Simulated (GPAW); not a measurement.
# AgRh (P-6m2) in GPAW: settings compared

The runs below take AgRh through relaxation of cell and atoms, with PBEsol+D3(BJ), PBEsol+D3(BJ)+ATM, PBEsol+D4.

Program: GPAW 26.7.0. These are calculated values, not measurements. Logs are shortened: lines on timing, memory, paths and dates and some standing lists are left out, and cuts for length are marked. The log counts tension as positive stress, the text compression.

## Step 1: The structure

Symmetry: P-6m2, No. 187, hexagonal system. Conventional cell: a = 2.778 Å, b = 2.778 Å, c = 4.809 Å, α = 90.00°, β = 90.00°, γ = 120.00°. Around Ag (site symmetry -6m2) lie 6 Ag at 2.78 Å and 6 Rh at 2.89 Å. Rh (site symmetry -6m2) has 6 Rh at 2.78 Å and 6 Ag at 2.89 Å as nearest neighbours.

The cell comes from a database or a generator and needn't be the stable form of this composition.

## Step 2: Relaxation of cell and atoms, PBEsol+D3(BJ)

run.py reads:

```python
from ase import Atoms
from ase.calculators.mixing import SumCalculator
from ase.filters import FrechetCellFilter
from ase.io import write
from ase.optimize import BFGS
from dftd3.ase import DFTD3
from gpaw import GPAW, PW, setup_paths

setup_paths.insert(0, '.')

atoms = Atoms(['Ag', 'Rh'],
              cell=[[2.7775881998, 0.0, 0.0],
                    [-1.3887940999, 2.4054619423, 0.0],
                    [0.0, 0.0, 4.808602]],
              scaled_positions=[[0.0, 0.0, 0.5],
                                [0.6666666667, 0.3333333333, 0.0]],
              pbc=True)

calc = GPAW(mode=PW(600),
            xc='PBEsol',
            kpts={'size': (8, 8, 4), 'gamma': True},
            occupations={'name': 'fermi-dirac', 'width': 0.05},
            nbands=29,
            convergence={'density': 1e-05, 'forces': 0.0001},
            maxiter=150,
            txt='gpaw.txt')
atoms.calc = SumCalculator([calc, DFTD3(method='pbesol', damping='d3bj')])
opt = BFGS(FrechetCellFilter(atoms), trajectory='relax.traj', logfile='-')
done = opt.run(fmax=0.02, steps=60)
calc.write('gs.gpw')
write('result.traj', atoms)
print('Converged:', done)
print('Cell:', atoms.cell.cellpar().round(4))
print('Volume:', round(atoms.get_volume(), 4))
print(atoms.get_scaled_positions().round(5))
```

Potentials or basis: PAW data sets generated in the run's folder for this functional, pw.

Started as:

```
> gpaw-setup -f PBEsol Ag Rh
> OMP_NUM_THREADS=1 python run.py
```

gpaw.txt:

```text
__  _  _
 | _ |_)|_||  |
 |__||  | ||/\| - 26.7.0

Input parameters:
  mode=PW(ecut=600.0),
  convergence={'density': 1e-05, 'forces': 0.0001},
  kpts=MonkhorstPack(size=(8, 8, 4), gamma=True),
  maxiter=150,
  nbands=29,
  occupations=Occupations(name='fermi-dirac', width=0.05),
  xc=XC(name='PBEsol')

Diagonalizing LCAO Hamiltonian
Converting LCAO to pw mode

       Ag

           Rh

Atoms  # Å, Bohr magnetons
|   | symbol |        x |        y |        z |    initial magnetic moments |
|---|--------|----------|----------|----------|-----------------------------|
| 0 |     Ag | 0.000000 | 0.000000 | 2.404301 | ( 0.0000,  0.0000,  0.0000) |
| 1 |     Rh | 1.388794 | 0.801821 | 0.000000 | ( 0.0000,  0.0000,  0.0000) |

Unit cell  # Å
| periodic |         x |        y |        z |  lengths |     angles |
|----------|-----------|----------|----------|----------|------------|
|      yes |  2.777588 | 0.000000 | 0.000000 | 2.777588 |  90.000000 |
|      yes | -1.388794 | 2.405462 | 0.000000 | 2.777588 |  90.000000 |
|      yes |  0.000000 | 0.000000 | 4.808602 | 4.808602 | 120.000000 |

Number of symmetries: 12
Symmetry operations  # r_c * U_cc + t_c -> r_c
|    | kind |            matrix            |
|----|------|------------------------------|
|  0 |  σ   |  1, 1, 0,  0,-1, 0,  0, 0, 1 |
|  1 |  C2  |  1, 1, 0,  0,-1, 0,  0, 0,-1 |
|  2 |  E   |  1, 0, 0,  0, 1, 0,  0, 0, 1 |
|  3 |  σ   |  1, 0, 0,  0, 1, 0,  0, 0,-1 |
|  4 |  C3  |  0, 1, 0, -1,-1, 0,  0, 0, 1 |
|  5 |  S3  |  0, 1, 0, -1,-1, 0,  0, 0,-1 |
|  6 |  σ   |  0,-1, 0, -1, 0, 0,  0, 0, 1 |
|  7 |  C2  |  0,-1, 0, -1, 0, 0,  0, 0,-1 |
|  8 |  σ   | -1, 0, 0,  1, 1, 0,  0, 0, 1 |
[... 196 lines left out ...]
No gap
No difference between direct/indirect transitions

Stress tensor  # eV/Ang^3
|        x |        y |        z |
|----------|----------|----------|
| 0.057929 | 0.000000 | 0.000000 |
| 0.000000 | 0.057929 | 0.000000 |
| 0.000000 | 0.000000 | 0.064312 |

Forces  # eV/Ang
|        x |        y |       z |
|----------|----------|---------|
| -0.00000 |  0.00000 | 0.00000 |  # Ag   0
| -0.00000 | -0.00000 | 0.00000 |  # Rh   1

Interpolating wave functions to new cell

       Ag

           Rh

Atoms  # Å, Bohr magnetons
|   | symbol |        x |         y |         z |    initial magnetic moments |
|---|--------|----------|-----------|-----------|-----------------------------|
| 0 |     Ag | 0.000000 | -0.000000 |  2.377072 | ( 0.0000,  0.0000,  0.0000) |
| 1 |     Rh | 1.374123 |  0.793350 | -0.000000 | ( 0.0000,  0.0000,  0.0000) |

Unit cell  # Å
| periodic |         x |         y |         z |  lengths |     angles |
|----------|-----------|-----------|-----------|----------|------------|
|      yes |  2.748245 | -0.000000 | -0.000000 | 2.748245 |  90.000000 |
|      yes | -1.374123 |  2.380050 |  0.000000 | 2.748245 |  90.000000 |
|      yes | -0.000000 |  0.000000 |  4.754145 | 4.754145 | 120.000000 |

Number of symmetries: 12
Symmetry operations  # r_c * U_cc + t_c -> r_c
|    | kind |            matrix            |
|----|------|------------------------------|
|  0 |  σ   |  1, 1, 0,  0,-1, 0,  0, 0, 1 |
|  1 |  C2  |  1, 1, 0,  0,-1, 0,  0, 0,-1 |
|  2 |  E   |  1, 0, 0,  0, 1, 0,  0, 0, 1 |
|  3 |  σ   |  1, 0, 0,  0, 1, 0,  0, 0,-1 |
|  4 |  C3  |  0, 1, 0, -1,-1, 0,  0, 0, 1 |
|  5 |  S3  |  0, 1, 0, -1,-1, 0,  0, 0,-1 |
|  6 |  σ   |  0,-1, 0, -1, 0, 0,  0, 0, 1 |
|  7 |  C2  |  0,-1, 0, -1, 0, 0,  0, 0,-1 |
|  8 |  σ   | -1, 0, 0,  1, 1, 0,  0, 0, 1 |
[... 195 lines left out ...]
No gap
No difference between direct/indirect transitions

Stress tensor  # eV/Ang^3
|        x |        y |        z |
|----------|----------|----------|
| 0.026794 | 0.000000 | 0.000000 |
| 0.000000 | 0.026794 | 0.000000 |
| 0.000000 | 0.000000 | 0.037817 |

Forces  # eV/Ang
|       x |       y |       z |
|---------|---------|---------|
| 0.00000 | 0.00000 | 0.00000 |  # Ag   0
| 0.00000 | 0.00000 | 0.00000 |  # Rh   1

Interpolating wave functions to new cell

       Ag

           Rh

Atoms  # Å, Bohr magnetons
|   | symbol |        x |         y |         z |    initial magnetic moments |
|---|--------|----------|-----------|-----------|-----------------------------|
| 0 |     Ag | 0.000000 | -0.000000 |  2.313695 | ( 0.0000,  0.0000,  0.0000) |
| 1 |     Rh | 1.342949 |  0.775352 | -0.000000 | ( 0.0000,  0.0000,  0.0000) |

Unit cell  # Å
| periodic |         x |         y |         z |  lengths |     angles |
|----------|-----------|-----------|-----------|----------|------------|
|      yes |  2.685898 | -0.000000 | -0.000000 | 2.685898 |  90.000000 |
|      yes | -1.342949 |  2.326056 |  0.000000 | 2.685898 |  90.000000 |
|      yes | -0.000000 |  0.000000 |  4.627389 | 4.627389 | 120.000000 |

Number of symmetries: 12
Symmetry operations  # r_c * U_cc + t_c -> r_c
|    | kind |            matrix            |
|----|------|------------------------------|
|  0 |  σ   |  1, 1, 0,  0,-1, 0,  0, 0, 1 |
|  1 |  C2  |  1, 1, 0,  0,-1, 0,  0, 0,-1 |
|  2 |  E   |  1, 0, 0,  0, 1, 0,  0, 0, 1 |
|  3 |  σ   |  1, 0, 0,  0, 1, 0,  0, 0,-1 |
|  4 |  C3  |  0, 1, 0, -1,-1, 0,  0, 0, 1 |
|  5 |  S3  |  0, 1, 0, -1,-1, 0,  0, 0,-1 |
|  6 |  σ   |  0,-1, 0, -1, 0, 0,  0, 0, 1 |
|  7 |  C2  |  0,-1, 0, -1, 0, 0,  0, 0,-1 |
|  8 |  σ   | -1, 0, 0,  1, 1, 0,  0, 0, 1 |
[... 196 lines left out ...]
No gap
No difference between direct/indirect transitions

Stress tensor  # eV/Ang^3
|         x |         y |         z |
|-----------|-----------|-----------|
| -0.065011 | -0.000000 |  0.000000 |
| -0.000000 | -0.065011 |  0.000000 |
|  0.000000 |  0.000000 | -0.045039 |

Forces  # eV/Ang
|        x |        y |       z |
|----------|----------|---------|
| -0.00000 | -0.00000 | 0.00000 |  # Ag   0
|  0.00000 |  0.00000 | 0.00000 |  # Rh   1

Interpolating wave functions to new cell

       Ag

           Rh

Atoms  # Å, Bohr magnetons
|   | symbol |        x |         y |         z |    initial magnetic moments |
|---|--------|----------|-----------|-----------|-----------------------------|
| 0 |     Ag | 0.000000 | -0.000000 |  2.321177 | ( 0.0000,  0.0000,  0.0000) |
| 1 |     Rh | 1.349006 |  0.778849 | -0.000000 | ( 0.0000,  0.0000,  0.0000) |

Unit cell  # Å
| periodic |         x |         y |         z |  lengths |     angles |
|----------|-----------|-----------|-----------|----------|------------|
|      yes |  2.698011 | -0.000000 | -0.000000 | 2.698011 |  90.000000 |
|      yes | -1.349006 |  2.336546 |  0.000000 | 2.698011 |  90.000000 |
|      yes | -0.000000 |  0.000000 |  4.642353 | 4.642353 | 120.000000 |

Number of symmetries: 12
Symmetry operations  # r_c * U_cc + t_c -> r_c
|    | kind |            matrix            |
|----|------|------------------------------|
|  0 |  σ   |  1, 1, 0,  0,-1, 0,  0, 0, 1 |
|  1 |  C2  |  1, 1, 0,  0,-1, 0,  0, 0,-1 |
|  2 |  E   |  1, 0, 0,  0, 1, 0,  0, 0, 1 |
|  3 |  σ   |  1, 0, 0,  0, 1, 0,  0, 0,-1 |
|  4 |  C3  |  0, 1, 0, -1,-1, 0,  0, 0, 1 |
|  5 |  S3  |  0, 1, 0, -1,-1, 0,  0, 0,-1 |
|  6 |  σ   |  0,-1, 0, -1, 0, 0,  0, 0, 1 |
|  7 |  C2  |  0,-1, 0, -1, 0, 0,  0, 0,-1 |
|  8 |  σ   | -1, 0, 0,  1, 1, 0,  0, 0, 1 |
[... 194 lines left out ...]
No gap
No difference between direct/indirect transitions

Stress tensor  # eV/Ang^3
|         x |         y |         z |
|-----------|-----------|-----------|
| -0.045808 | -0.000000 |  0.000000 |
| -0.000000 | -0.045808 |  0.000000 |
|  0.000000 |  0.000000 | -0.030429 |

Forces  # eV/Ang
|        x |       y |       z |
|----------|---------|---------|
|  0.00000 | 0.00000 | 0.00000 |  # Ag   0
| -0.00000 | 0.00000 | 0.00000 |  # Rh   1

Interpolating wave functions to new cell

       Ag

           Rh

Atoms  # Å, Bohr magnetons
|   | symbol |        x |         y |         z |    initial magnetic moments |
|---|--------|----------|-----------|-----------|-----------------------------|
| 0 |     Ag | 0.000000 | -0.000000 |  2.318079 | ( 0.0000,  0.0000,  0.0000) |
| 1 |     Rh | 1.349723 |  0.779263 | -0.000000 | ( 0.0000,  0.0000,  0.0000) |

Unit cell  # Å
| periodic |         x |         y |         z |  lengths |     angles |
|----------|-----------|-----------|-----------|----------|------------|
|      yes |  2.699446 | -0.000000 | -0.000000 | 2.699446 |  90.000000 |
|      yes | -1.349723 |  2.337789 |  0.000000 | 2.699446 |  90.000000 |
|      yes | -0.000000 |  0.000000 |  4.636158 | 4.636158 | 120.000000 |

Number of symmetries: 12
Symmetry operations  # r_c * U_cc + t_c -> r_c
|    | kind |            matrix            |
|----|------|------------------------------|
|  0 |  σ   |  1, 1, 0,  0,-1, 0,  0, 0, 1 |
|  1 |  C2  |  1, 1, 0,  0,-1, 0,  0, 0,-1 |
|  2 |  E   |  1, 0, 0,  0, 1, 0,  0, 0, 1 |
|  3 |  σ   |  1, 0, 0,  0, 1, 0,  0, 0,-1 |
|  4 |  C3  |  0, 1, 0, -1,-1, 0,  0, 0, 1 |
|  5 |  S3  |  0, 1, 0, -1,-1, 0,  0, 0,-1 |
|  6 |  σ   |  0,-1, 0, -1, 0, 0,  0, 0, 1 |
|  7 |  C2  |  0,-1, 0, -1, 0, 0,  0, 0,-1 |
|  8 |  σ   | -1, 0, 0,  1, 1, 0,  0, 0, 1 |
[... 192 lines left out ...]
No gap
No difference between direct/indirect transitions

Stress tensor  # eV/Ang^3
|         x |         y |         z |
|-----------|-----------|-----------|
| -0.045078 | -0.000000 |  0.000000 |
| -0.000000 | -0.045078 |  0.000000 |
|  0.000000 |  0.000000 | -0.032330 |

Forces  # eV/Ang
|       x |       y |       z |
|---------|---------|---------|
| 0.00000 | 0.00000 | 0.00000 |  # Ag   0
| 0.00000 | 0.00000 | 0.00000 |  # Rh   1

Interpolating wave functions to new cell

       Ag

           Rh

Atoms  # Å, Bohr magnetons
|   | symbol |        x |         y |         z |    initial magnetic moments |
|---|--------|----------|-----------|-----------|-----------------------------|
| 0 |     Ag | 0.000000 | -0.000000 |  2.302672 | ( 0.0000,  0.0000,  0.0000) |
| 1 |     Rh | 1.353187 |  0.781263 | -0.000000 | ( 0.0000,  0.0000,  0.0000) |

Unit cell  # Å
| periodic |         x |         y |         z |  lengths |     angles |
|----------|-----------|-----------|-----------|----------|------------|
|      yes |  2.706374 | -0.000000 |  0.000000 | 2.706374 |  90.000000 |
|      yes | -1.353187 |  2.343789 | -0.000000 | 2.706374 |  90.000000 |
|      yes | -0.000000 |  0.000000 |  4.605345 | 4.605345 | 120.000000 |

Number of symmetries: 12
Symmetry operations  # r_c * U_cc + t_c -> r_c
|    | kind |            matrix            |
|----|------|------------------------------|
|  0 |  σ   |  1, 1, 0,  0,-1, 0,  0, 0, 1 |
|  1 |  C2  |  1, 1, 0,  0,-1, 0,  0, 0,-1 |
|  2 |  E   |  1, 0, 0,  0, 1, 0,  0, 0, 1 |
|  3 |  σ   |  1, 0, 0,  0, 1, 0,  0, 0,-1 |
|  4 |  C3  |  0, 1, 0, -1,-1, 0,  0, 0, 1 |
|  5 |  S3  |  0, 1, 0, -1,-1, 0,  0, 0,-1 |
|  6 |  σ   |  0,-1, 0, -1, 0, 0,  0, 0, 1 |
|  7 |  C2  |  0,-1, 0, -1, 0, 0,  0, 0,-1 |
|  8 |  σ   | -1, 0, 0,  1, 1, 0,  0, 0, 1 |
[... 194 lines left out ...]
No gap
No difference between direct/indirect transitions

Stress tensor  # eV/Ang^3
|         x |         y |         z |
|-----------|-----------|-----------|
| -0.042134 | -0.000000 |  0.000000 |
| -0.000000 | -0.042134 |  0.000000 |
|  0.000000 |  0.000000 | -0.042027 |

Forces  # eV/Ang
|       x |        y |       z |
|---------|----------|---------|
| 0.00000 | -0.00000 | 0.00000 |  # Ag   0
| 0.00000 | -0.00000 | 0.00000 |  # Rh   1

# Writing to gs.gpw (mode='')
```

It took 69 s on 1 thread of Intel Xeon Platinum 8488C (Sapphire Rapids), shared host; peak memory 0.25 GiB.

What came out:

| Quantity | Value |
| --- | --- |
| Free energy | -12.2666 eV |
| Relaxed volume | 14.61 Å³/atom |
| Relaxed cell | a = 2.706 Å, b = 2.706 Å, c = 4.605 Å, α = 90.00°, β = 90.00°, γ = 120.00° |
| Space group after relaxing (to 0.05 Å) | P-6m2 (No. 187) |
| Energy gained by relaxing | 77.8 meV/atom |
| Ionic steps | 6 |
| Pressure after relaxing | 0.0 GPa |
| Band gap on the k mesh | none (metal or under the smearing width) |
| Dispersion energy per atom | -0.603 eV |

Step by step:
```tsv
step	energy change (eV)	largest force (eV/Å)	pressure (GPa)	volume (Å³)
1	0.0000	0.0000	-15.19	32.13
2	-0.0848	0.0000	-10.81	31.10
3	-0.1511	0.0000	2.51	28.91
4	-0.1539	0.0000	-0.16	29.27
5	-0.1545	0.0000	-0.14	29.26
6	-0.1556	0.0000	0.04	29.21
```

Final structure:
```cif
data_structure
_symmetry_space_group_name_H-M 'P 1'
_symmetry_Int_Tables_number 1
_cell_length_a 2.7064
_cell_length_b 2.7064
_cell_length_c 4.6053
_cell_angle_alpha 90.000
_cell_angle_beta 90.000
_cell_angle_gamma 120.000
_cell_volume 29.21
loop_
_atom_site_label
_atom_site_type_symbol
_atom_site_fract_x
_atom_site_fract_y
_atom_site_fract_z
_atom_site_occupancy
Ag1 Ag 0.00000 0.00000 0.50000 1
Rh1 Rh 0.66667 0.33333 0.00000 1
```

Levels at points of the mesh, in eV from the Fermi level:
```tsv
k point	band 12	band 13	band 14	band 15	band 16	band 17	band 18	band 19	band 20	band 21
(0.00, 0.00, 0.00)	-3.30	-3.30	-2.05	-2.05	0.01	0.11	0.11	6.26	16.88	18.09
(0.00, 0.00, 0.50)	-3.44	-3.44	-2.85	-1.75	-1.75	0.06	0.06	12.68	13.75	17.21
(0.50, 0.50, 0.00)	-3.02	-2.19	-1.98	-0.05	1.26	1.95	4.31	9.09	9.27	12.76
(0.50, 0.50, 0.50)	-2.21	-1.84	-0.75	-0.22	1.26	1.58	2.51	7.13	8.65	15.60
```

Caveat: the real-space grid changes only in steps as the cell moves; pairwise dispersion overbinds metals, which lowers pressure and volume.

## Step 3: Relaxation of cell and atoms, PBEsol+D3(BJ)+ATM

Changes to run.py since step 2:

```diff
@@ -26,3 +26,3 @@
             txt='gpaw.txt')
-atoms.calc = SumCalculator([calc, DFTD3(method='pbesol', damping='d3bj')])
+atoms.calc = SumCalculator([calc, DFTD3(damping='d3bj', params_tweaks=dict(method='pbesol', atm=True))])
 opt = BFGS(FrechetCellFilter(atoms), trajectory='relax.traj', logfile='-')
```

Potentials or basis: PAW data sets generated in the run's folder for this functional, pw.

Started as:

```
> gpaw-setup -f PBEsol Ag Rh
> OMP_NUM_THREADS=1 python run.py
```

It took 72 s on 1 thread of Intel Xeon Platinum 8488C (Sapphire Rapids), shared host; peak memory 0.25 GiB.

The run converged. Its results:

| Quantity | Value |
| --- | --- |
| Free energy | -12.1136 eV |
| Relaxed volume | 14.73 Å³/atom |
| Relaxed cell | a = 2.713 Å, b = 2.713 Å, c = 4.621 Å, α = 90.00°, β = 90.00°, γ = 120.00° |
| Space group after relaxing (to 0.05 Å) | P-6m2 (No. 187) |
| Energy gained by relaxing | 64.8 meV/atom |
| Ionic steps | 6 |
| Pressure after relaxing | 0.0 GPa |
| Band gap on the k mesh | none (metal or under the smearing width) |
| Dispersion energy per atom | -0.522 eV |

The path:
| step | energy change (eV) | largest force (eV/Å) | pressure (GPa) | volume (Å³) |
| --- | --- | --- | --- | --- |
| 1 | 0.0000 | 0.0000 | -13.89 | 32.13 |
| 2 | -0.0708 | 0.0000 | -9.80 | 31.18 |
| 3 | -0.1260 | 0.0000 | 2.01 | 29.21 |
| 4 | -0.1280 | 0.0000 | -0.09 | 29.50 |
| 5 | -0.1285 | 0.0000 | -0.15 | 29.50 |
| 6 | -0.1295 | 0.0000 | 0.00 | 29.46 |

Final structure:
```
Ag Rh
1.0
     2.71336    0.00000    0.00000
    -1.35668    2.34984    0.00000
     0.00000    0.00000    4.62059
Ag Rh
1 1
Direct
  0.00000 0.00000 0.50000
  0.66667 0.33333 0.00000
```

Levels at points of the mesh, in eV from the Fermi level:
```csv
k point,band 14,band 15,band 16,band 17,band 18,band 19
"(0.00, 0.00, 0.00)",-2.02,-2.02,0.02,0.11,0.11,6.18
"(0.00, 0.00, 0.50)",-2.82,-1.73,-1.73,0.06,0.06,12.60
"(0.50, 0.50, 0.00)",-1.95,-0.06,1.24,1.93,4.28,9.03
"(0.50, 0.50, 0.50)",-0.74,-0.21,1.25,1.58,2.50,7.06
```

Caveat: the real-space grid changes only in steps as the cell moves; pairwise dispersion overbinds metals, which lowers pressure and volume.

## Step 4: Relaxation of cell and atoms, PBEsol+D4

Changes to run.py since step 3:

```diff
@@ -5,3 +5,3 @@
 from ase.optimize import BFGS
-from dftd3.ase import DFTD3
+from dftd4.ase import DFTD4
 from gpaw import GPAW, PW, setup_paths
@@ -26,3 +26,3 @@
             txt='gpaw.txt')
-atoms.calc = SumCalculator([calc, DFTD3(damping='d3bj', params_tweaks=dict(method='pbesol', atm=True))])
+atoms.calc = SumCalculator([calc, DFTD4(method='pbesol')])
 opt = BFGS(FrechetCellFilter(atoms), trajectory='relax.traj', logfile='-')
```

Started as:

```
> gpaw-setup -f PBEsol Ag Rh
> OMP_NUM_THREADS=1 python run.py
```

It took 89 s on 1 thread of Intel Xeon Platinum 8488C (Sapphire Rapids), shared host; peak memory 0.27 GiB.

Results (log left out):

| Property | Result |
| --- | --- |
| Free energy | -11.9124 eV |
| Relaxed volume | 14.79 Å³/atom |
| Relaxed cell | a = 2.717 Å, b = 2.717 Å, c = 4.627 Å, α = 90.00°, β = 90.00°, γ = 120.00° |
| Space group after relaxing (to 0.05 Å) | P-6m2 (No. 187) |
| Energy gained by relaxing | 58.9 meV/atom |
| Ionic steps | 6 |
| Pressure after relaxing | 0.0 GPa |
| Band gap on the k mesh | none (metal or under the smearing width) |
| Dispersion energy per atom | -0.420 eV |

The path:
| step | energy change (eV) | largest force (eV/Å) | pressure (GPa) | volume (Å³) |
| --- | --- | --- | --- | --- |
| 1 | 0.0000 | 0.0000 | -13.20 | 32.13 |
| 2 | -0.0640 | 0.0000 | -9.31 | 31.23 |
| 3 | -0.1146 | 0.0000 | 1.81 | 29.34 |
| 4 | -0.1163 | 0.0000 | -0.07 | 29.60 |
| 5 | -0.1167 | 0.0000 | -0.16 | 29.61 |
| 6 | -0.1178 | 0.0000 | -0.05 | 29.58 |

Final structure:
```xyz
2
Lattice="2.7168 0.0000 0.0000 -1.3584 2.3528 0.0000 0.0000 0.0000 4.6272" Properties=species:S:1:pos:R:3 pbc="T T T"
Ag    0.0000    0.0000    2.3136
Rh    1.3584    0.7843    0.0000
```

Levels at points of the mesh, in eV from the Fermi level:
```
           k point  band 14  band 15  band 16  band 17  band 18  band 19
(0.00, 0.00, 0.00)    -2.01    -2.01     0.03     0.11     0.11     6.15
(0.00, 0.00, 0.50)    -2.80    -1.72    -1.72     0.06     0.06    12.56
(0.50, 0.00, 0.00)    -1.93    -0.06     1.23     1.93     4.26     9.00
(0.50, 0.00, 0.50)    -0.73    -0.21     1.24     1.58     2.49     7.03
(0.50, 0.50, 0.00)    -1.93    -0.06     1.23     1.93     4.26     9.00
(0.50, 0.50, 0.50)    -0.73    -0.21     1.24     1.58     2.49     7.03
```

Caveat: the real-space grid changes only in steps as the cell moves; pairwise dispersion overbinds metals, which lowers pressure and volume.

## Step 5: Summary

| level | gap on the mesh (eV) | pressure (GPa) | relaxed volume (Å³/atom) |
| --- | --- | --- | --- |
| PBEsol+D3(BJ) | none | 0.0 | 14.61 |
| PBEsol+D3(BJ)+ATM | none | 0.0 | 14.73 |
| PBEsol+D4 | none | 0.0 | 14.79 |

Alike in all rows: task relaxation of cell and atoms; potentials or basis PAW data sets generated in the run's folder for this functional, pw; no spin polarisation; cell relaxed; k mesh 8 × 8 × 4; cutoff (eV) 600; smearing fermi-dirac 0.05 eV.

Caveats: the real-space grid changes only in steps as the cell moves; pairwise dispersion overbinds metals, which lowers pressure and volume.

Absolute energies hang on the potentials; compare differences alone.
